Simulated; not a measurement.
# An interface of W on Si, part 2 of 3

This session takes Si and sets out to strain W to the base's plane, then build the interface, and read its line-up and energy.

DFT PBE, scalar-relativistic, plane waves, PAW. The steps go on from the part before.

### Step 6. The interface relaxed


Input file input.yaml:

```yaml
crystal:
  lattice:
    - [7.7354121493, 0.0, 0.0]
    - [-3.8677060746, 6.69906343, 0.0]
    - [0.0, 0.0, 18.2355602183]
  atoms:
    - { symbol: Si, position: [0.1666666667, 0.3333333333, 0.0274189547] }
    - { symbol: Si, position: [0.6666666667, 0.3333333333, 0.0274189547] }
    - { symbol: Si, position: [0.1666666667, 0.8333333333, 0.0274189547] }
    - { symbol: Si, position: [0.6666666667, 0.8333333333, 0.0274189547] }
    - { symbol: Si, position: [0.0, 0.5, 0.0707130563] }
    - { symbol: Si, position: [0.5, 0.5, 0.0707130563] }
    - { symbol: Si, position: [0.0, 1.0, 0.0707130563] }
    - { symbol: Si, position: [0.5, 1.0, 0.0707130563] }
    - { symbol: Si, position: [0.0, 0.5, 0.2005953611] }
    - { symbol: Si, position: [0.5, 0.5, 0.2005953611] }
    - { symbol: Si, position: [0.0, 1.0, 0.2005953611] }
    - { symbol: Si, position: [0.5, 1.0, 0.2005953611] }
    - { symbol: Si, position: [-0.1666666667, 0.6666666667, 0.2438894626] }
    - { symbol: Si, position: [0.3333333333, 0.6666666667, 0.2438894626] }
    - { symbol: Si, position: [-0.1666666667, 1.1666666667, 0.2438894626] }
    - { symbol: Si, position: [0.3333333333, 1.1666666667, 0.2438894626] }
    - { symbol: Si, position: [-0.1666666667, 0.6666666667, 0.3737717674] }
    - { symbol: Si, position: [0.3333333333, 0.6666666667, 0.3737717674] }
    - { symbol: Si, position: [-0.1666666667, 1.1666666667, 0.3737717674] }
    - { symbol: Si, position: [0.3333333333, 1.1666666667, 0.3737717674] }
    - { symbol: Si, position: [-0.3333333333, 0.8333333333, 0.417065869] }
    - { symbol: Si, position: [0.1666666667, 0.8333333333, 0.417065869] }
    - { symbol: Si, position: [-0.3333333333, 1.3333333333, 0.417065869] }
    - { symbol: Si, position: [0.1666666667, 1.3333333333, 0.417065869] }
    - { symbol: W, position: [0.1666666667, 1.3333333333, 0.5700636363] }
    - { symbol: W, position: [-0.1666666667, 0.6666666667, 0.5700636363] }
    - { symbol: W, position: [0.5, 1.0, 0.5700636363] }
    - { symbol: W, position: [-0.1666666678, 1.3333333333, 0.6207898948] }
    - { symbol: W, position: [-0.5000000011, 0.6666666667, 0.6207898948] }
    - { symbol: W, position: [0.1666666655, 1.0, 0.6207898948] }
    - { symbol: W, position: [-0.5000000023, 1.3333333333, 0.6715161533] }
    - { symbol: W, position: [-0.8333333356, 0.6666666667, 0.6715161533] }
    - { symbol: W, position: [-0.166666669, 1.0, 0.6715161533] }
    - { symbol: W, position: [-0.8333333368, 1.3333333333, 0.7222424118] }
    - { symbol: W, position: [-1.1666666701, 0.6666666667, 0.7222424118] }
    - { symbol: W, position: [-0.5000000034, 1.0, 0.7222424118] }
    - { symbol: W, position: [-1.1666666713, 1.3333333333, 0.7729686703] }
    - { symbol: W, position: [-1.5000000046, 0.6666666667, 0.7729686703] }
    - { symbol: W, position: [-0.8333333379, 1.0, 0.7729686703] }
    - { symbol: W, position: [-1.5000000057, 1.3333333333, 0.8236949289] }
    - { symbol: W, position: [-1.8333333391, 0.6666666667, 0.8236949289] }
    - { symbol: W, position: [-1.1666666724, 1.0, 0.8236949289] }
    - { symbol: W, position: [-1.8333333402, 1.3333333333, 0.8744211874] }
    - { symbol: W, position: [-2.1666666736, 0.6666666667, 0.8744211874] }
    - { symbol: W, position: [-1.5000000069, 1.0, 0.8744211874] }
basis:
  ecutwfc: 420
kpoints:
  mp_grid: { grid: [6, 6, 2] }
hamiltonian:
  xc: pbe
scf:
  occupations: { method: gaussian, width: 0.1 }
output:
  forces: true
  stress: true
  eigenvalues: true
  populations: true
  write_density: true
  write_potential: true
  elf: true
  volumetric_format: npy
relax:
  adjacent_minimum: "off"
  f_tol: 0.02
  max_steps: 70
  cell: { fix: [a, b, gamma, alpha, beta], stress_tol: 0.15 }
```

Launch:

```bash
$ dft run input.yaml --threads 4 --pin off --max-ram 10240MiB --backend cpu --events-out ev --progress --plain --runs-dir out
```

Log:

```text
Warning: RAYON_NUM_THREADS=4 ignored (pool sized by the plan → 4); use --threads N
[... 2 set-up lines as earlier in the session ...]
Pseudopotential: Si, paw, valence charge 4, recommended cutoff 420 eV (normal), Si.paw
[... 6 set-up lines as earlier in the session ...]
Crystal: 45 atoms, lattice volume = 944.967 Å³
Basis set: ecut = 420 eV, 18355 PW (Γ), exchange–correlation on 108×108×250 points (8 copies of the dense FFT grid, shifted against one another)
Bands: 240, of which v1, the nominal top of the filled ones, is band 195 counted from 1 (194 counted from 0)
Symmetry: 6 space group operations
Space group: P-3 (ITA 147), of the structure as read, at distance tolerance 9.8e-5 Å
k-points: 16 of 72
Non-local potential: Si, projectors of the file, l = 0: 2, l = 1: 2, l = 2: 2
[... 2 set-up lines as earlier in the session ...]
PAW one-centre angular grid: Si, 110 points (default); XC on 64 Gauss nodes
[... 4 set-up lines as earlier in the session ...]
SCF iter   1: F=—  HF=-233316.817619 eV  |F-HF|=—  |Δ(HF+E_count)|=         —  Δρ=7.23e-3  dr2=2.27e0  ethr=1.77e-3  ⟨swp⟩=8.5  Hψ=17985  notcnv=0
preconditioner: auto → Kerker (q_TF=auto, 2.354 Å⁻¹)  [metal: Δε(μ)=0.030 eV  Ē_g=5.325 eV  σ=0.100 eV  W_gap=0.17  n_scr=198 (ndim 8)  ℏωp=18.0 eV  f_vac=0.000  D(μ)=19.08/eV (n_scr^D=112)]
SCF iter   2: F=—  HF=-233316.695641 eV  |F-HF|=—  |Δ(HF+E_count)|=   1.22e-1  Δρ=3.57e-3  dr2=7.66e-1  ethr=5.83e-4  ⟨swp⟩=1.0  Hψ=4416  notcnv=0
SCF iter   3: F=—  HF=-233316.652216 eV  |F-HF|=—  |Δ(HF+E_count)|=   4.34e-2  Δρ=7.77e-4  dr2=9.24e-2  ethr=1.96e-4  ⟨swp⟩=2.0  Hψ=3593  notcnv=0
SCF iter   4: F=—  HF=-233316.647740 eV  |F-HF|=—  |Δ(HF+E_count)|=   4.48e-3  Δρ=2.82e-4  dr2=1.46e-2  ethr=2.37e-5  ⟨swp⟩=1.9  Hψ=3363  notcnv=0
SCF iter   5: F=—  HF=-233316.647317 eV  |F-HF|=—  |Δ(HF+E_count)|=   4.23e-4  Δρ=1.31e-4  dr2=1.56e-3  ethr=3.74e-6  ⟨swp⟩=2.0  Hψ=4098  notcnv=0
SCF iter   6: F=—  HF=-233316.647317 eV  |F-HF|=—  |Δ(HF+E_count)|=   1.64e-8  Δρ=4.37e-5  dr2=1.41e-4  ethr=4.01e-7  ⟨swp⟩=2.0  Hψ=4680  notcnv=0
SCF iter   7: F=—  HF=-233316.647332 eV  |F-HF|=—  |Δ(HF+E_count)|=   1.50e-5  Δρ=1.78e-5  dr2=3.33e-5  ethr=3.62e-8  ⟨swp⟩=2.0  Hψ=4662  notcnv=0
SCF iter   8: F=—  HF=-233316.646353 eV  |F-HF|=—  |Δ(HF+E_count)|=   9.79e-4  Δρ=7.44e-6  dr2=3.54e-6  ethr=8.55e-9  ⟨swp⟩=2.0  Hψ=5032  notcnv=0  defer=6
SCF iter   9: F=—  HF=-233316.646353 eV  |F-HF|=—  |Δ(HF+E_count)|=   2.52e-7  Δρ=2.95e-6  dr2=3.47e-7  ethr=9.09e-10  ⟨swp⟩=2.1  Hψ=4877  notcnv=0  defer=6
SCF iter  10: F=-233316.646353 eV  HF=-233316.646353 eV  |F-HF|=3.64e-9  |Δ(HF+E_count)|=   1.88e-8  Δρ=9.82e-7  dr2=2.50e-8  ethr=2.56e-11  ⟨swp⟩=18.9  Hψ=29481  notcnv=0
SCF 1 converged in 10 iterations: F = -233316.646353 eV  dr2 = 2.50e-8
relax step   1: F+E_penalty+E_count = -233316.64635279 eV  Δ(F+E_penalty+E_count) = +0.000e0 eV  max|allowed force component| = 9.778e-1 eV/Å  Δτ_max = 0.0000 Å  P = -7.032 GPa  Ω = 944.967 Å³  fix = [a, b, alpha, beta, gamma]  reactions: a -5.910, b -5.910 GPa  (10 SCF iters, dr2 threshold 1.00e-7 eV, accepted)
[... 15 lines left out ...]
relax step   2: F+E_penalty+E_count = -233320.01069564 eV  Δ(F+E_penalty+E_count) = -3.364e0 eV  max|allowed force component| = 1.410e0 eV/Å  Δτ_max = 0.1150 Å  P = -2.515 GPa  Ω = 898.951 Å³  energy of the carried Pulay correction = +1.011e-2 eV  fix = [a, b, alpha, beta, gamma]  reactions: a -2.285, b -2.285 GPa  (8 SCF iters, dr2 threshold 4.50e-6 eV, accepted)
[... 42 lines left out ...]
relax step   5: F+E_penalty+E_count = -233327.13018838 eV  Δ(F+E_penalty+E_count) = -1.247e0 eV  max|allowed force component| = 7.808e-1 eV/Å  Δτ_max = 0.2000 Å  P = -0.451 GPa  Ω = 828.476 Å³  energy of the carried Pulay correction = +2.661e-2 eV  fix = [a, b, alpha, beta, gamma]  reactions: a -0.519, b -0.519 GPa  (8 SCF iters, dr2 threshold 4.50e-6 eV, accepted)
[... 67 lines left out ...]
relax step  10: F+E_penalty+E_count = -233330.11111458 eV  Δ(F+E_penalty+E_count) = -8.905e-1 eV  max|allowed force component| = 6.494e-1 eV/Å  Δτ_max = 0.1958 Å  P = +4.560 GPa  Ω = 761.937 Å³  energy of the carried Pulay correction = +4.345e-2 eV  fix = [a, b, alpha, beta, gamma]  reactions: a +5.969, b +5.969 GPa  (7 SCF iters, dr2 threshold 4.50e-6 eV, accepted)
[... 61 lines left out ...]
relax step  15: F+E_penalty+E_count = -233330.46832811 eV  Δ(F+E_penalty+E_count) = +1.771e-2 eV  max|allowed force component| = 1.774e-2 eV/Å  Δτ_max = 0.0000 Å  P = +3.621 GPa  Ω = 760.698 Å³  fix = [a, b, alpha, beta, gamma]  reactions: a +5.400, b +5.400 GPa  stress off target by 6.24e-2 GPa on what of the cell is left free  SCF on the basis re-selected at this cell (its energy is not comparable with the rows above)  (6 SCF iters)
[... 1 line left out ...]
SCF converged after 6 iterations
Free energy (F): -233330.468328 eV
Harris-Foulkes:  -233330.468328 eV  (|F-HF|=1.54e-9)
Internal energy: -233330.379179 eV  (E = F + TS)
E sigma→0 (E₀):  -233330.423753 eV
Entropy (-TS):   -0.089150 eV (-1.981 meV/atom)
Fermi energy:    14.205244 eV
--- Per-component energies (eV) ---
  E_band       = -3309.287545
  E_kinetic    = 10453.170291
  E_local      = -82861.311541  (includes V_loc(G=0)·N_el)
  E_nonlocal   = 634.168099
  E_hartree    = 38651.560666
  E_xc         = -6943.293522
  E_vxc        = -6154.394745  (∫ρ·V_xc dr)
  E_paw        = -192118.344273  (= ΣΔE_a)
  E_vpaw       = -2684.026756  (= ΣTr[D̂ρ^β])
  E_aug_tail   = -0.001085  (compensation charges beyond the density's cutoff)
  E_ewald      = -1146.327814
  E_smearing   = -0.089150  (= −TS)
  E_closure    = -0.000000  (closes the sum)
  Σ components = -233330.468328   (vs F -233330.468328, Δ=0.00e0)
--- Forces (eV/Å), atoms counted from 1 ---
  atom   1  Si     0.00000000     0.00000000     0.00086083
  atom   2  Si    -0.00393318    -0.00150467    -0.00420253
  atom   3  Si     0.00326967    -0.00265390    -0.00420253
  atom   4  Si     0.00066350     0.00415857    -0.00420253
  atom   5  Si     0.00236072     0.00226556     0.01257586
  atom   6  Si     0.00078168    -0.00317723     0.01257586
  atom   7  Si    -0.00314240     0.00091166     0.01257586
  atom   8  Si     0.00000000     0.00000000     0.01773529
  atom   9  Si     0.01058873     0.00164347     0.00082423
  atom  10  Si    -0.00387108    -0.00999185     0.00082423
  atom  11  Si    -0.00671765     0.00834838     0.00082423
  atom  12  Si    -0.00000000     0.00000000     0.01084195
  atom  13  Si     0.00000000     0.00000000    -0.01084195
  atom  14  Si     0.00671765    -0.00834838    -0.00082423
  atom  15  Si     0.00387108     0.00999185    -0.00082423
  atom  16  Si    -0.01058873    -0.00164347    -0.00082423
  atom  17  Si    -0.00000000     0.00000000    -0.01773529
  atom  18  Si     0.00314240    -0.00091166    -0.01257586
  atom  19  Si    -0.00078168     0.00317723    -0.01257586
  atom  20  Si    -0.00236072    -0.00226556    -0.01257586
  atom  21  Si    -0.00066350    -0.00415857     0.00420253
  atom  22  Si    -0.00326967     0.00265390     0.00420253
  atom  23  Si     0.00393318     0.00150467     0.00420253
  atom  24  Si    -0.00000000    -0.00000000    -0.00086083
  atom  25  W      0.00000000    -0.00000000    -0.00946228
  atom  26  W      0.00000000     0.00000000     0.01015455
  atom  27  W      0.00000000     0.00000000    -0.00827049
  atom  28  W      0.00354847     0.01237468    -0.00770496
  atom  29  W      0.00894255    -0.00926041    -0.00770496
  atom  30  W     -0.01249103    -0.00311427    -0.00770496
  atom  31  W     -0.00977558     0.00845747     0.00732601
  atom  32  W     -0.00243659    -0.01269463     0.00732601
  atom  33  W      0.01221217     0.00423717     0.00732601
  atom  34  W      0.00000000     0.00000000     0.00000000
  atom  35  W     -0.00000000     0.00000000    -0.01298217
  atom  36  W      0.00000000     0.00000000     0.01298217
  atom  37  W      0.00977558    -0.00845747    -0.00732601
  atom  38  W     -0.01221217    -0.00423717    -0.00732601
  atom  39  W      0.00243659     0.01269463    -0.00732601
  atom  40  W     -0.00354847    -0.01237468     0.00770496
  atom  41  W      0.01249103     0.00311427     0.00770496
  atom  42  W     -0.00894255     0.00926041     0.00770496
  atom  43  W     -0.00000000    -0.00000000     0.00946228
  atom  44  W     -0.00000000     0.00000000     0.00827049
  atom  45  W     -0.00000000     0.00000000    -0.01015455
  max |Σ_I F_I| component: 1.56e-17 eV/Å
--- Stress (GPa, compression-positive) ---
        5.399899      -0.000000       0.000000
        0.000000       5.399899       0.000000
        0.000000       0.000000       0.062441
  P = ⅓ Tr σ = 3.6207 GPa (36.207 kbar)
--- Band table (eV; the first three rows and the last of 16) ---
[... 4 lines left out ...]
--- Relaxed structure (14 steps of the walk, 14 accepted, 1 SCFs on fresh bases) ---
  F+E_penalty+E_count = -233330.46832811 eV   max|allowed force component| = 1.774e-2 eV/Å   (the final SCF, on the basis selected at the relaxed cell)
  cell:  # Å, volume = 760.6981 Å³
    - [7.735412149278877, -2.8867447770544802e-11, 2.763693104107163e-82]
    - [-3.8677060746144387, 6.699063430032726, -1.931695387994516e-81]
    - [6.515165714620069e-82, -4.882126182505938e-81, 14.679618551191947]
  atoms:
    - { symbol: Si, position: [0.16666666666666674, 0.3333333333333333, 0.08841863308052993] }
    - { symbol: Si, position: [0.6715478902732238, 0.31667189065338186, -0.005507268309701617] }
    - { symbol: Si, position: [0.18332810934661822, 0.8548759996198421, -0.005507268309701616] }
    - { symbol: Si, position: [0.645124000380158, 0.828452109726776, -0.005507268309701616] }
    - { symbol: Si, position: [0.016587297112321625, 0.5041233033639608, 0.007774636212758248] }
    - { symbol: Si, position: [0.4875360062516394, 0.48341270288767857, 0.007774636212758248] }
    - { symbol: Si, position: [-0.0041233033639606065, 1.012463993748361, 0.007774636212758247] }
    - { symbol: Si, position: [0.5000000000000001, 1.0, 0.07473828921381998] }
    - { symbol: Si, position: [0.008206135362705369, 0.49181419505991547, 0.18409486727878113] }
    - { symbol: Si, position: [0.48360805969721027, 0.49179386463729485, 0.18409486727878113] }
    - { symbol: Si, position: [0.008185804940084584, 1.01639194030279, 0.18409486727878113] }
    - { symbol: Si, position: [0.5000000000000001, 1.0, 0.23320464399752433] }
    - { symbol: Si, position: [-0.16666666666666663, 0.6666666666666666, 0.21128017968247573] }
    - { symbol: Si, position: [0.32514752839324895, 0.6502747263638768, 0.26038995640121904] }
    - { symbol: Si, position: [-0.15027472636387695, 1.174872802029372, 0.26038995640121904] }
    - { symbol: Si, position: [0.32512719797062817, 1.1748524716067514, 0.26038995640121904] }
    - { symbol: Si, position: [-0.16666666666666663, 0.6666666666666666, 0.36974653446618005] }
    - { symbol: Si, position: [0.3374566366972942, 0.6542026729183058, 0.4367101874672419] }
    - { symbol: Si, position: [-0.15420267291830625, 1.183253963778988, 0.4367101874672419] }
    - { symbol: Si, position: [0.3167460362210119, 1.1625433633027058, 0.4367101874672419] }
    - { symbol: Si, position: [-0.3117906670468246, 0.8382145569398908, 0.44999209198970175] }
    - { symbol: Si, position: [0.15000522398671529, 0.8117906670468246, 0.44999209198970175] }
    - { symbol: Si, position: [-0.33821455693989055, 1.349994776013285, 0.44999209198970175] }
    - { symbol: Si, position: [0.1666666666666668, 1.3333333333333335, 0.3560661905994701] }
    - { symbol: W, position: [0.1666666666666668, 1.3333333333333335, 0.5293316815686906] }
    - { symbol: W, position: [-0.16666666666666663, 0.6666666666666666, 0.5440621170371636] }
    - { symbol: W, position: [0.5000000000000001, 1.0, 0.5363619655184907] }
    - { symbol: W, position: [-0.16346985390201718, 1.3345877257135603, 0.6014663875545833] }
    - { symbol: W, position: [-0.5019424203844223, 0.6634698539020174, 0.6014663875545833] }
    - { symbol: W, position: [0.16541227428643968, 1.0019424203844225, 0.6014663875545833] }
    - { symbol: W, position: [-0.5016590577848832, 1.3327611268612316, 0.6575557827123462] }
    - { symbol: W, position: [-0.8327611268612316, 0.6655798153538853, 0.6575557827123462] }
    - { symbol: W, position: [-0.16557981535388522, 1.001659057784883, 0.6575557827123462] }
    - { symbol: W, position: [-0.8333333333333337, 1.3333333333333333, 0.7222424118400002] }
    - { symbol: W, position: [-1.166666666666667, 0.6666666666666667, 0.7245424170864819] }
    - { symbol: W, position: [-0.5, 1.0, 0.7199424065935184] }
    - { symbol: W, position: [-1.1650076088817838, 1.3339055398054347, 0.7869290409676543] }
    - { symbol: W, position: [-1.5010868513127813, 0.6650076088817839, 0.7869290409676543] }
    - { symbol: W, position: [-0.8339055398054352, 1.0010868513127815, 0.7869290409676543] }
    - { symbol: W, position: [-1.5031968127646502, 1.3320789409531062, 0.8430184361254168] }
    - { symbol: W, position: [-1.8320789409531058, 0.6647242462822444, 0.8430184361254168] }
    - { symbol: W, position: [-1.164724246282244, 1.0031968127646493, 0.8430184361254168] }
    - { symbol: W, position: [-1.8333333333333335, 1.3333333333333333, 0.9151531421113098] }
    - { symbol: W, position: [-2.166666666666667, 0.6666666666666667, 0.9081228581615096] }
    - { symbol: W, position: [-1.5, 1.0, 0.9004227066428364] }
--- Löwdin populations: 45 sites ---
  site symbol       q [e]
     0     Si      3.7991
     1     Si      4.0751
     2     Si      4.0751
     3     Si      4.0751
     4     Si      4.0404
     5     Si      4.0404
     6     Si      4.0404
     7     Si      3.8834
     8     Si      3.9686
     9     Si      3.9686
    10     Si      3.9686
    11     Si      3.9471
    12     Si      3.9471
    13     Si      3.9686
    14     Si      3.9686
    15     Si      3.9686
    16     Si      3.8834
    17     Si      4.0404
    18     Si      4.0404
    19     Si      4.0404
    20     Si      4.0751
    21     Si      4.0751
    22     Si      4.0751
    23     Si      3.7991
    24      W     13.8947
    25      W     13.9251
    26      W     13.8739
    27      W     13.8031
    28      W     13.8031
    29      W     13.8031
    30      W     13.7644
    31      W     13.7644
    32      W     13.7644
    33      W     13.7768
    34      W     13.7847
    35      W     13.7847
    36      W     13.7644
    37      W     13.7644
    38      W     13.7644
    39      W     13.8031
    40      W     13.8031
    41      W     13.8031
    42      W     13.8947
    43      W     13.8739
    44      W     13.9251
  spilling = 0.010509 (of n_electrons = 390.000000)
```

It took 23 min on 4 threads of Intel Xeon Platinum 8259CL at 2.50GHz (Skylake/Cascade Lake), shared host; peak memory 6 GiB.

Step by step:

```csv
step,E - E(step 1) (eV/cell),largest force component (eV/Å),pressure (GPa),volume (Å³)
1,0.0000,0.9778,-7.03,944.97
2,-3.3643,1.4098,-2.52,898.95
3,-6.6741,1.4968,-1.18,862.68
4,-9.2373,1.0856,-0.74,842.13
5,-10.4838,0.7808,-0.45,828.48
6,-10.6750,0.5541,0.56,815.22
7,-11.0587,0.4119,1.56,800.67
8,-11.5934,0.9079,2.08,789.94
9,-12.5742,1.0891,3.28,775.01
10,-13.4648,0.6494,4.56,761.94
11,-13.6604,0.7062,2.91,761.45
12,-13.7937,0.2207,4.12,756.60
13,-13.8364,0.0899,3.50,760.50
14,-13.8397,0.0175,3.64,760.70
15,-13.8220,0.0177,3.62,760.70
```

Step 1 is the start. Step 15 repeats the geometry before it on a plane-wave basis chosen anew for that cell, so its energy need not be comparable with the rows above.

|  | before | after | change |
| --- | --- | --- | --- |
| a (Å) | 7.735 | 7.735 | 0.0 % |
| b (Å) | 7.735 | 7.735 | 0.0 % |
| c (Å) | 18.236 | 14.680 | -19.5 % |
| volume (Å³/atom) | 21.00 | 16.90 | -19.5 % |
| shortest distance (Å) | 2.368 | 2.323 | -1.9 % |
| space group (0.01 Å) | P-3 | P-3 | same |

The run keeps the 6 symmetry operations of the start, so it could not have lowered the symmetry.

Plane-averaged electrostatic potential energy of an electron across the stack, counted from the Fermi level:

(z (Å), V (eV)): (0.00, -12.58), (0.29, -11.02), (0.59, -7.50), (0.88, -4.75), (1.17, -3.43), (1.47, -2.19), (1.76, -1.15), (2.06, -1.81), (2.35, -4.58), (2.64, -7.47), (2.94, -9.20), (3.23, -9.74), (3.52, -9.39), (3.82, -7.99), (4.11, -5.28), (4.40, -2.33), (4.70, -1.07), (4.99, -1.91), (5.28, -3.16), (5.58, -4.39), (5.87, -6.73), (6.17, -10.31), (6.46, -12.50), (6.75, -11.61), (7.05, -8.90), (7.34, -7.61), (7.63, -8.54), (7.93, -10.03), (8.22, -11.66), (8.51, -12.37), (8.81, -12.68), (9.10, -13.65), (9.39, -13.65), (9.69, -12.69), (9.98, -12.62), (10.28, -12.34), (10.57, -11.67), (10.86, -12.17), (11.16, -12.63), (11.45, -12.58), (11.74, -13.46), (12.04, -13.79), (12.33, -12.88), (12.62, -12.40), (12.92, -11.92), (13.21, -10.41), (13.51, -8.86), (13.80, -7.68), (14.09, -8.38), (14.39, -11.05)

Density in a lattice plane of the grid's cell (edges 7.74 and 14.68 Å, at 0.000 of the third edge), which holds Si and W.

Ten even steps from ' ' (0.03 e/Å³) to '@' (5.10 e/Å³):
```
          ..==..        
          **%%**  ..--..
    ..    ..==..  **%%**
  **@@++          ..**::
  ::%%::  --@@--        
          ==@@++  ::**::
  ..==..    ..    ++%%**
  **%%++    ::      ::..
  ..==..  ++@@++        
          ::%%::        
                  ..    
                        
                        
                        
                        
                        
            ..          
                        
                        
                        
```
Columns run along the first of these edges and rows up along the second, over one cell in 12 and 20 even steps from the bottom left corner. Atoms in the plane (fractional): Si at (1.00, 0.01), Si at (0.50, 0.07), Si at (0.01, 0.18), Si at (0.50, 0.23), W at (0.50, 0.54), W at (0.17, 0.60), W at (0.83, 0.66), W at (0.50, 0.72), W at (0.17, 0.79), W at (0.84, 0.84), W at (0.50, 0.90).

ELF in the same plane.

Values, 12 rows by 6 columns:
```
0.47 0.15 0.26 0.27 0.43 0.21
0.37 0.70 0.38 0.34 0.33 0.13
0.31 0.66 0.35 0.62 0.31 0.43
0.32 0.38 0.36 0.57 0.35 0.12
0.34 0.34 0.39 0.66 0.37 0.19
0.19 0.32 0.35 0.74 0.32 0.31
0.03 0.71 0.61 0.17 0.63 0.78
0.03 0.20 0.15 0.22 0.14 0.17
0.48 0.73 0.80 0.42 0.80 0.73
0.37 0.53 0.24 0.89 0.25 0.51
0.79 0.26 0.59 0.51 0.55 0.35
0.38 0.81 0.68 0.56 0.50 0.67
```
Columns run along the first of these edges and rows up along the second, over one cell in 6 and 12 even steps from the bottom left corner. Atoms in the plane (fractional): Si at (1.00, 0.01), Si at (0.50, 0.07), Si at (0.01, 0.18), Si at (0.50, 0.23), W at (0.50, 0.54), W at (0.17, 0.60), W at (0.83, 0.66), W at (0.50, 0.72), W at (0.17, 0.79), W at (0.84, 0.84), W at (0.50, 0.90).

Both are smooth fields of the valence electrons: close to the nuclei they are not physical.

The highest ELF values outside the cores: 0.94 on the Si–Si line, 1.2 Å from Si; 0.81 on the Si–W line, 0.9 Å from Si; 0.80 beside Si, off the lines to its neighbours, 0.9 Å from Si.

The plane's vectors are held, so a pressure remains.

(Part 2 of 3 ends here.)
